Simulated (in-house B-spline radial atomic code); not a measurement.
**No¹³⁺: excited configurations**

Wanted: excitation energies of No¹³⁺ as differences of total energies (ΔSCF).

The numbers are computed with in-house B-spline radial atomic code version 1 (Dirac-Hartree-Fock, average of configuration, Fermi nucleus, basis-set limit), except any that are marked as measured or tabulated.

### Step 1. The system

| Quantity | Value |
| --- | --- |
| element | nobelium (Z = 102) |
| charge | +13 |
| electrons | 89 |
| configuration | [Xe] 4f14 5d10 5f7 6s2 6p2 |
| Hamiltonian | Dirac-Coulomb |
| nucleus | Fermi, rms radius 5.899 fm |

The outer shells:

[Xe] 4f14 5d10 5f7 6s2 6p2
```
[Xe] core
4f [↑↓][↑↓][↑↓][↑↓][↑↓][↑↓][↑↓]
5d [↑↓][↑↓][↑↓][↑↓][↑↓]
5f [↑ ][↑ ][↑ ][↑ ][↑ ][↑ ][↑ ]
6s [↑↓]
6p [↑ ][↑ ][  ]
```

The boxes draw the filling by Hund's rule, which heavy ions in jj coupling don't follow; these runs average over all states of the configuration.

The run's settings:

```ini
Z = 102
electrons = 89.0
configuration = [Xe] 4f14 5d10 5f7 6s2 6p2
hamiltonian = dirac
method = hf
spin_polarised = False
nucleus = fermi
rms_radius = 5.8989240695087215
mass_number = 259
atomic_mass = 259.100998364
speed_of_light = 137.035999084
```

The reference is known from an earlier run: -36691.120757 hartree in all. Up to eight levels, counted from the top:

| orbital | occupation | energy (eV) | <r> (bohr) |
| --- | --- | --- | --- |
| 5p3/2 | 4 | -555.66 | 0.6356 |
| 5d3/2 | 4 | -419.99 | 0.6809 |
| 5d5/2 | 6 | -402.26 | 0.7047 |
| 6s1/2 | 2 | -287.75 | 1.076 |
| 6p1/2 | 0.666667 | -256.50 | 1.135 |
| 5f5/2 | 3 | -249.15 | 0.8259 |
| 5f7/2 | 4 | -245.97 | 0.8390 |
| 6p3/2 | 1.33333 | -226.69 | 1.270 |

### Step 2. Configuration [Xe] 4f14 5d9 5f7 6s2 6p2 9g1

The settings differ from step 1 so:

```diff
@@ -2,3 +2,3 @@
 electrons = 89.0
-configuration = [Xe] 4f14 5d10 5f7 6s2 6p2
+configuration = [Xe] 4f14 5d9 5f7 6s2 6p2 9g1
 hamiltonian = dirac
```

From the run's result record (rounded, not every field):

```text
{
  "status": "converged",
  "scf [iteration, energy, orbital gradient]": [
    [1, -36626.7783262, 2.64],
    [2, -36669.0074039, 0.852],
    [3, -36676.8233533, 0.24],
    [4, -36677.4573416, 0.0792],
    [5, -36677.520623, 0.0288],
    [6, -36677.5288646, 0.00825],
    [7, -36677.5295283, 0.000309],
    [8, -36677.5295286, 3.39e-05],
    [9, -36677.5295286, 9.7e-07]
  ],
  "energy [hartree]": {"total": -36677.5295286, "kinetic": 47885.7341629, "nuclear": -96579.2985748, "coulomb": 12565.8524142, "exact_exchange": -549.817531032},
  "breit [hartree]": {"gaunt": 61.63351, "retardation": -6.39921, "frequency_dependence": -1.656801},
  "qed [hartree]": {"self_energy": 54.01803, "uehling": -16.02997, "wichmann_kroll": 0.9476005},
  "recoil [hartree]": 0.04153559,
  "total_with_corrections [hartree]": -36584.9748335,
  "orbitals [hartree, bohr; first row names the columns]": [
    ["name", "occ", "eps", "<r>"],
    ["1s1/2", 2.0, -5537.1444, 0.01162],
    ["2s1/2", 2.0, -1093.3112, 0.047828],
    ["2p1/2", 2.0, -1057.8364, 0.038106],
    ["2p3/2", 4.0, -819.26898, 0.049762],
    ["3s1/2", 2.0, -295.89116, 0.12523],
    ["3p1/2", 2.0, -279.58255, 0.11693],
    ["3p3/2", 4.0, -222.65836, 0.13766],
    ["3d3/2", 4.0, -197.60747, 0.11815],
    ["3d5/2", 6.0, -186.91986, 0.12407],
    ["4s1/2", 2.0, -88.988175, 0.2697],
    ["4p1/2", 2.0, -81.329592, 0.26655],
    ["4p3/2", 4.0, -65.542165, 0.3046],
    ["4d3/2", 4.0, -53.566852, 0.29817],
    ["4d5/2", 6.0, -50.78127, 0.30912],
    ["5s1/2", 2.0, -28.850147, 0.5447],
    ["5p1/2", 2.0, -25.513754, 0.5595],
    ["5p3/2", 4.0, -21.266986, 0.63272],
    ["4f5/2", 6.0, -35.019366, 0.29082],
    ["4f7/2", 8.0, -34.246262, 0.29598],
    ["5d3/2", 3.6, -16.302198, 0.67571],
    ["5d5/2", 5.4, -15.641839, 0.69874],
    ["5f5/2", 3.0, -9.9377962, 0.81073],
    ["5f7/2", 4.0, -9.8149985, 0.82299],
    ["6s1/2", 2.0, -11.242052, 1.0608],
    ["6p1/2", 0.66667, -10.067532, 1.1164],
    ["6p3/2", 1.3333, -8.9165299, 1.2455],
    ["9g7/2", 0.44444, -1.3523616, 6.9962],
    ["9g9/2", 0.55556, -1.3515915, 7.0014]
  ],
  "sum_r [bohr^k]": {"-1": 947.2086, "1": 40.29194, "2": 78.30576},
  "energy_minus_base [hartree]": 13.591228,
  "energy_minus_base_with_corrections [hartree]": 13.5824997
}
```

Run time: 2 s. Hardware: 1 thread, shared host.

energy_minus_base is the energy less that of the reference run.

### Step 3. Run with [Xe] 4f14 5d10 5f6 5g1 6s2 6p2

The settings differ from step 2 so:

```diff
@@ -2,3 +2,3 @@
 electrons = 89.0
-configuration = [Xe] 4f14 5d9 5f7 6s2 6p2 9g1
+configuration = [Xe] 4f14 5d10 5f6 5g1 6s2 6p2
 hamiltonian = dirac
```

From the record:

```text
{
  "status": "converged",
  "scf [iteration, energy, orbital gradient]": [
    [1, -36637.8100913, 2.64],
    [2, -36676.5703868, 0.871],
    [3, -36685.8503495, 0.221],
    [4, -36686.5382409, 0.065],
    [5, -36686.5964309, 0.0257],
    [6, -36686.6051735, 0.00714],
    [7, -36686.6058428, 0.000217],
    [8, -36686.6058433, 2.99e-05],
    [9, -36686.6058434, 8.8e-07]
  ],
  "energy [hartree]": {"total": -36686.6058433, "kinetic": 47894.9359598, "nuclear": -96655.1701902, "coulomb": 12624.9082591, "exact_exchange": -551.279871975},
  "breit [hartree]": {"gaunt": 61.64807, "retardation": -6.401532, "frequency_dependence": -1.656799},
  "qed [hartree]": {"self_energy": 54.01677, "uehling": -16.0294, "wichmann_kroll": 0.9475674},
  "recoil [hartree]": 0.04153594,
  "total_with_corrections [hartree]": -36594.0396313,
  "orbitals [hartree, bohr; first row names the columns]": [
    ["name", "occ", "eps", "<r>"],
    ["1s1/2", 2.0, -5536.3932, 0.01162],
    ["2s1/2", 2.0, -1092.5766, 0.047828],
    ["2p1/2", 2.0, -1057.0961, 0.038107],
    ["2p3/2", 4.0, -818.53742, 0.049763],
    ["3s1/2", 2.0, -295.20824, 0.12523],
    ["3p1/2", 2.0, -278.89576, 0.11693],
    ["3p3/2", 4.0, -221.97698, 0.13767],
    ["3d3/2", 4.0, -196.92037, 0.11815],
    ["3d5/2", 6.0, -186.23505, 0.12407],
    ["4s1/2", 2.0, -88.313586, 0.2697],
    ["4p1/2", 2.0, -80.656648, 0.26654],
    ["4p3/2", 4.0, -64.867175, 0.30462],
    ["4d3/2", 4.0, -52.897778, 0.29787],
    ["4d5/2", 6.0, -50.112114, 0.30879],
    ["5s1/2", 2.0, -28.226016, 0.54544],
    ["5p1/2", 2.0, -24.90632, 0.56041],
    ["5p3/2", 4.0, -20.677728, 0.63397],
    ["4f5/2", 6.0, -34.34268, 0.29091],
    ["4f7/2", 8.0, -33.569477, 0.29608],
    ["5d3/2", 4.0, -15.668154, 0.67817],
    ["5d5/2", 6.0, -15.011002, 0.70163],
    ["5f5/2", 2.5714, -9.3834593, 0.8179],
    ["5f7/2", 3.4286, -9.2641751, 0.83055],
    ["5g7/2", 0.44444, -4.5194765, 1.3964],
    ["5g9/2", 0.55556, -4.5223522, 1.3976],
    ["6s1/2", 2.0, -10.722709, 1.0687],
    ["6p1/2", 0.66667, -9.5617255, 1.1268],
    ["6p3/2", 1.3333, -8.4423995, 1.26]
  ],
  "sum_r [bohr^k]": {"-1": 947.9524, "1": 34.6818, "2": 24.89509},
  "energy_minus_base [hartree]": 4.51491324,
  "energy_minus_base_with_corrections [hartree]": 4.5177019
}
```

Wall time 1.8 s (1 thread, shared host).

### Step 4. Run with [Xe] 4f14 5d10 5f6 6s2 6p2 8p1

The settings differ from step 3 so:

```diff
@@ -2,3 +2,3 @@
 electrons = 89.0
-configuration = [Xe] 4f14 5d10 5f6 5g1 6s2 6p2
+configuration = [Xe] 4f14 5d10 5f6 6s2 6p2 8p1
 hamiltonian = dirac
```

From the record:

```text
{
  "status": "converged",
  "scf [iteration, energy, orbital gradient]": [
    [1, -36636.8136854, 2.64],
    [2, -36677.7457734, 0.81],
    [3, -36684.714813, 0.237],
    [4, -36685.294336, 0.0767],
    [5, -36685.3539876, 0.0273],
    [6, -36685.3614635, 0.00772],
    [7, -36685.3620344, 0.00032],
    [8, -36685.3620348, 2.94e-05],
    [9, -36685.3620348, 9.94e-07]
  ],
  "energy [hartree]": {"total": -36685.3620348, "kinetic": 47894.2755153, "nuclear": -96621.490326, "coulomb": 12592.9904812, "exact_exchange": -551.137705362},
  "breit [hartree]": {"gaunt": 61.65397, "retardation": -6.402389, "frequency_dependence": -1.657002},
  "qed [hartree]": {"self_energy": 54.01789, "uehling": -16.02962, "wichmann_kroll": 0.9475813},
  "recoil [hartree]": 0.04153507,
  "total_with_corrections [hartree]": -36592.7900769,
  "orbitals [hartree, bohr; first row names the columns]": [
    ["name", "occ", "eps", "<r>"],
    ["1s1/2", 2.0, -5536.7273, 0.01162],
    ["2s1/2", 2.0, -1092.9194, 0.047829],
    ["2p1/2", 2.0, -1057.4371, 0.038107],
    ["2p3/2", 4.0, -818.88077, 0.049763],
    ["3s1/2", 2.0, -295.56273, 0.12523],
    ["3p1/2", 2.0, -279.2492, 0.11694],
    ["3p3/2", 4.0, -222.33317, 0.13767],
    ["3d3/2", 4.0, -197.27367, 0.11815],
    ["3d5/2", 6.0, -186.58918, 0.12407],
    ["4s1/2", 2.0, -88.684862, 0.26971],
    ["4p1/2", 2.0, -81.027389, 0.26656],
    ["4p3/2", 4.0, -65.240934, 0.30464],
    ["4d3/2", 4.0, -53.269857, 0.2979],
    ["4d5/2", 6.0, -50.48503, 0.30882],
    ["5s1/2", 2.0, -28.608841, 0.54531],
    ["5p1/2", 2.0, -25.287673, 0.56023],
    ["5p3/2", 4.0, -21.055672, 0.63354],
    ["4f5/2", 6.0, -34.713003, 0.29095],
    ["4f7/2", 8.0, -33.940207, 0.29612],
    ["5d3/2", 4.0, -16.039614, 0.67727],
    ["5d5/2", 6.0, -15.380648, 0.70053],
    ["5f5/2", 2.5714, -9.7348656, 0.81339],
    ["5f7/2", 3.4286, -9.6140897, 0.82576],
    ["6s1/2", 2.0, -11.050598, 1.0628],
    ["6p1/2", 0.66667, -9.8789548, 1.118],
    ["6p3/2", 1.3333, -8.7356582, 1.2475],
    ["8p1/2", 0.33333, -3.4101674, 3.0616],
    ["8p3/2", 0.66667, -3.1953942, 3.2698]
  ],
  "sum_r [bohr^k]": {"-1": 947.6222, "1": 36.41144, "2": 33.81811},
  "energy_minus_base [hartree]": 5.75872183,
  "energy_minus_base_with_corrections [hartree]": 5.76725627
}
```

Run time: 1.6 s. Hardware: 1 thread, shared host.

### Step 5. Configuration [Xe] 4f14 5d10 5f6 6s2 6p2 8s1

The settings differ from step 4 so:

```diff
@@ -2,3 +2,3 @@
 electrons = 89.0
-configuration = [Xe] 4f14 5d10 5f6 6s2 6p2 8p1
+configuration = [Xe] 4f14 5d10 5f6 6s2 6p2 8s1
 hamiltonian = dirac
```

From the record:

```text
{
  "status": "converged",
  "scf [iteration, energy, orbital gradient]": [
    [1, -36637.2212116, 2.64],
    [2, -36677.8896149, 0.824],
    [3, -36685.1092465, 0.237],
    [4, -36685.6990229, 0.0779],
    [5, -36685.7578673, 0.0272],
    [6, -36685.7655462, 0.00769],
    [7, -36685.7661278, 0.000146],
    [8, -36685.7661279, 1.72e-05],
    [9, -36685.7661279, 5.59e-07]
  ],
  "energy [hartree]": {"total": -36685.7661279, "kinetic": 47895.2013818, "nuclear": -96625.5712392, "coulomb": 12595.7514867, "exact_exchange": -551.147757185},
  "breit [hartree]": {"gaunt": 61.65369, "retardation": -6.402275, "frequency_dependence": -1.656773},
  "qed [hartree]": {"self_energy": 54.0206, "uehling": -16.03056, "wichmann_kroll": 0.9476311},
  "recoil [hartree]": 0.04153638,
  "total_with_corrections [hartree]": -36593.1922759,
  "orbitals [hartree, bohr; first row names the columns]": [
    ["name", "occ", "eps", "<r>"],
    ["1s1/2", 2.0, -5536.6959, 0.01162],
    ["2s1/2", 2.0, -1092.8888, 0.047829],
    ["2p1/2", 2.0, -1057.4054, 0.038107],
    ["2p3/2", 4.0, -818.84916, 0.049763],
    ["3s1/2", 2.0, -295.53194, 0.12523],
    ["3p1/2", 2.0, -279.21722, 0.11694],
    ["3p3/2", 4.0, -222.30121, 0.13767],
    ["3d3/2", 4.0, -197.24188, 0.11815],
    ["3d5/2", 6.0, -186.55738, 0.12407],
    ["4s1/2", 2.0, -88.654261, 0.26971],
    ["4p1/2", 2.0, -80.995312, 0.26656],
    ["4p3/2", 4.0, -65.208974, 0.30464],
    ["4d3/2", 4.0, -53.238065, 0.2979],
    ["4d5/2", 6.0, -50.453269, 0.30882],
    ["5s1/2", 2.0, -28.579121, 0.54527],
    ["5p1/2", 2.0, -25.255959, 0.56026],
    ["5p3/2", 4.0, -21.024416, 0.6336],
    ["4f5/2", 6.0, -34.681204, 0.29095],
    ["4f7/2", 8.0, -33.908423, 0.29612],
    ["5d3/2", 4.0, -16.008717, 0.6773],
    ["5d5/2", 6.0, -15.349924, 0.70057],
    ["5f5/2", 2.5714, -9.7044173, 0.81352],
    ["5f7/2", 3.4286, -9.5837228, 0.8259],
    ["6s1/2", 2.0, -11.023724, 1.0626],
    ["6p1/2", 0.66667, -9.8489315, 1.1194],
    ["6p3/2", 1.3333, -8.7070934, 1.2495],
    ["8s1/2", 1.0, -3.671123, 2.9047]
  ],
  "sum_r [bohr^k]": {"-1": 947.6623, "1": 36.12032, "2": 31.80852},
  "energy_minus_base [hartree]": 5.35462865,
  "energy_minus_base_with_corrections [hartree]": 5.36505726
}
```

Wall time 1.7 s (1 thread, shared host).

Radial density 4πr²n(r) and radial functions P(r) = rR(r):

| r (bohr) | 4πr²n | 5f7/2 | 6p3/2 | 8s1/2 |
| --- | --- | --- | --- | --- |
| 0.00157 | 67.30 | 0.0000 | 0.0055 | 0.0587 |
| 0.00249 | 103.8 | 0.0000 | 0.0124 | 0.0698 |
| 0.00395 | 143.3 | 0.0000 | 0.0271 | 0.0751 |
| 0.00627 | 168.0 | 0.0000 | 0.0564 | 0.0657 |
| 0.00995 | 161.1 | 0.0003 | 0.1085 | 0.0304 |
| 0.0158 | 145.6 | 0.0015 | 0.1832 | -0.0350 |
| 0.0251 | 176.8 | 0.0073 | 0.2416 | -0.1008 |
| 0.0398 | 200.1 | 0.0319 | 0.1755 | -0.0842 |
| 0.0631 | 165.4 | 0.1175 | -0.1047 | 0.0649 |
| 0.100 | 201.4 | 0.3321 | -0.3303 | 0.1450 |
| 0.159 | 138.0 | 0.6305 | 0.0619 | -0.1023 |
| 0.252 | 152.0 | 0.5740 | 0.4453 | -0.1426 |
| 0.401 | 68.79 | -0.2781 | -0.3639 | 0.2744 |
| 0.636 | 49.85 | -1.1735 | -0.4118 | -0.1152 |
| 1.01 | 18.19 | -0.9801 | 0.9359 | -0.2451 |
| 1.60 | 2.528 | -0.2827 | 0.8030 | 0.5304 |
| 2.54 | 0.3163 | -0.0182 | 0.1004 | -0.5449 |
| 4.04 | 0.1902 | -0.0001 | 0.0008 | -0.4361 |
| 6.41 | 0.0001791 | 0.0000 | 0.0000 | -0.0134 |
| 10.2 | 2.907e-10 | 0.0000 | 0.0000 | 0.0000 |

Clear maxima of the radial density (full grid of the record): 0.0079, 0.040, 0.10, 0.25, 3.2 bohr.

X-ray form factor of the spherical density:

| sinθ/λ (1/Å) | f (electrons) |
| --- | --- |
| 0 | 89.000 |
| 0.1 | 86.852 |
| 0.2 | 81.910 |
| 0.3 | 75.731 |
| 0.4 | 68.859 |
| 0.6 | 56.285 |
| 0.8 | 46.939 |
| 1 | 40.140 |
| 1.4 | 30.695 |
| 1.8 | 23.833 |
| 2.5 | 16.362 |
| 4 | 10.580 |
| 6 | 6.111 |

### Step 6. Run with [Xe] 4f14 5d9 5f7 6s2 6p2 10f1

The settings differ from step 5 so:

```diff
@@ -2,3 +2,3 @@
 electrons = 89.0
-configuration = [Xe] 4f14 5d10 5f6 6s2 6p2 8s1
+configuration = [Xe] 4f14 5d9 5f7 6s2 6p2 10f1
 hamiltonian = dirac
```

From the record:

```text
{
  "status": "converged",
  "scf [iteration, energy, orbital gradient]": [
    [1, -36626.8494918, 2.64],
    [2, -36669.4215669, 0.843],
    [3, -36676.8184096, 0.242],
    [4, -36677.4278018, 0.0806],
    [5, -36677.491681, 0.0285],
    [6, -36677.499227, 0.00787],
    [7, -36677.4997772, 0.000281],
    [8, -36677.4997776, 2.94e-05],
    [9, -36677.4997776, 1.04e-06],
    [10, -36677.4997776, 1.71e-07]
  ],
  "energy [hartree]": {"total": -36677.4997776, "kinetic": 47885.7157937, "nuclear": -96577.2037769, "coulomb": 12563.8016388, "exact_exchange": -549.813433161},
  "breit [hartree]": {"gaunt": 61.63387, "retardation": -6.399265, "frequency_dependence": -1.656801},
  "qed [hartree]": {"self_energy": 54.01804, "uehling": -16.02998, "wichmann_kroll": 0.9476007},
  "recoil [hartree]": 0.0415355,
  "total_with_corrections [hartree]": -36584.9447701,
  "orbitals [hartree, bohr; first row names the columns]": [
    ["name", "occ", "eps", "<r>"],
    ["1s1/2", 2.0, -5537.1649, 0.01162],
    ["2s1/2", 2.0, -1093.3318, 0.047828],
    ["2p1/2", 2.0, -1057.857, 0.038106],
    ["2p3/2", 4.0, -819.2896, 0.049762],
    ["3s1/2", 2.0, -295.91272, 0.12523],
    ["3p1/2", 2.0, -279.60399, 0.11693],
    ["3p3/2", 4.0, -222.68022, 0.13766],
    ["3d3/2", 4.0, -197.62899, 0.11815],
    ["3d5/2", 6.0, -186.94149, 0.12407],
    ["4s1/2", 2.0, -89.012698, 0.26971],
    ["4p1/2", 2.0, -81.354029, 0.26656],
    ["4p3/2", 4.0, -65.5671, 0.30461],
    ["4d3/2", 4.0, -53.591595, 0.29818],
    ["4d5/2", 6.0, -50.806135, 0.30913],
    ["5s1/2", 2.0, -28.875788, 0.54468],
    ["5p1/2", 2.0, -25.539239, 0.55948],
    ["5p3/2", 4.0, -21.29189, 0.63267],
    ["4f5/2", 6.0, -35.043827, 0.29082],
    ["4f7/2", 8.0, -34.270792, 0.29599],
    ["5d3/2", 3.6, -16.326559, 0.67563],
    ["5d5/2", 5.4, -15.665997, 0.69865],
    ["5f5/2", 3.0, -9.960802, 0.81045],
    ["5f7/2", 4.0, -9.8379105, 0.8227],
    ["6s1/2", 2.0, -11.263048, 1.0605],
    ["6p1/2", 0.66667, -10.088135, 1.116],
    ["6p3/2", 1.3333, -8.9361665, 1.245],
    ["10f5/2", 0.42857, -1.3247121, 7.5327],
    ["10f7/2", 0.57143, -1.3201444, 7.5604]
  ],
  "sum_r [bohr^k]": {"-1": 947.1881, "1": 40.83713, "2": 86.40371},
  "energy_minus_base [hartree]": 13.620979,
  "energy_minus_base_with_corrections [hartree]": 13.612563
}
```

Wall time 2.9 s (1 thread, shared host).

### Step 7. The excitation energies

| net move | configuration | energy above the reference (eV) | with Breit, QED, recoil (eV) | largest <r> (bohr) |
| --- | --- | --- | --- | --- |
| 5f → 5g | [Xe] 4f14 5d10 5f6 5g1 6s2 6p2 | 122.86 | 122.93 | 1.40 |
| 5f → 8s | [Xe] 4f14 5d10 5f6 6s2 6p2 8s1 | 145.71 | 145.99 | 2.90 |
| 5f → 8p | [Xe] 4f14 5d10 5f6 6s2 6p2 8p1 | 156.70 | 156.94 | 3.27 |
| 5d → 9g | [Xe] 4f14 5d9 5f7 6s2 6p2 9g1 | 369.84 | 369.60 | 7.00 |
| 5d → 10f | [Xe] 4f14 5d9 5f7 6s2 6p2 10f1 | 370.65 | 370.42 | 7.56 |

Quantum defects of the promoted electron, δ = n − ζ/√(−2ε) with ζ = 14 and ε its orbital energy in hartree:

| promotion | δ |
| --- | --- |
| 5f → 8s | 2.833 |
| 5f → 8p | 2.523 |
| 5d → 9g | 0.486 |
| 5d → 10f | 1.390 |

**Reading.** The energies run from 122.86 eV (5f → 5g) to 370.65 eV (5d → 10f). 2 of them lie more than 2 % above the ionisation threshold that Koopmans' theorem gives (226.69 eV), where such states can decay by emitting an electron. Of those tabulated, the defect is largest for 8s (2.83) and least for 9g (0.49): low angular momentum penetrates the core, high angular momentum stays outside it. Two partly filled shells share a symmetry and can mix in the average, which may lower the energy, for: 5f → 8p; 5d → 10f. These are averages over configurations, without correlation, not spectroscopic levels.
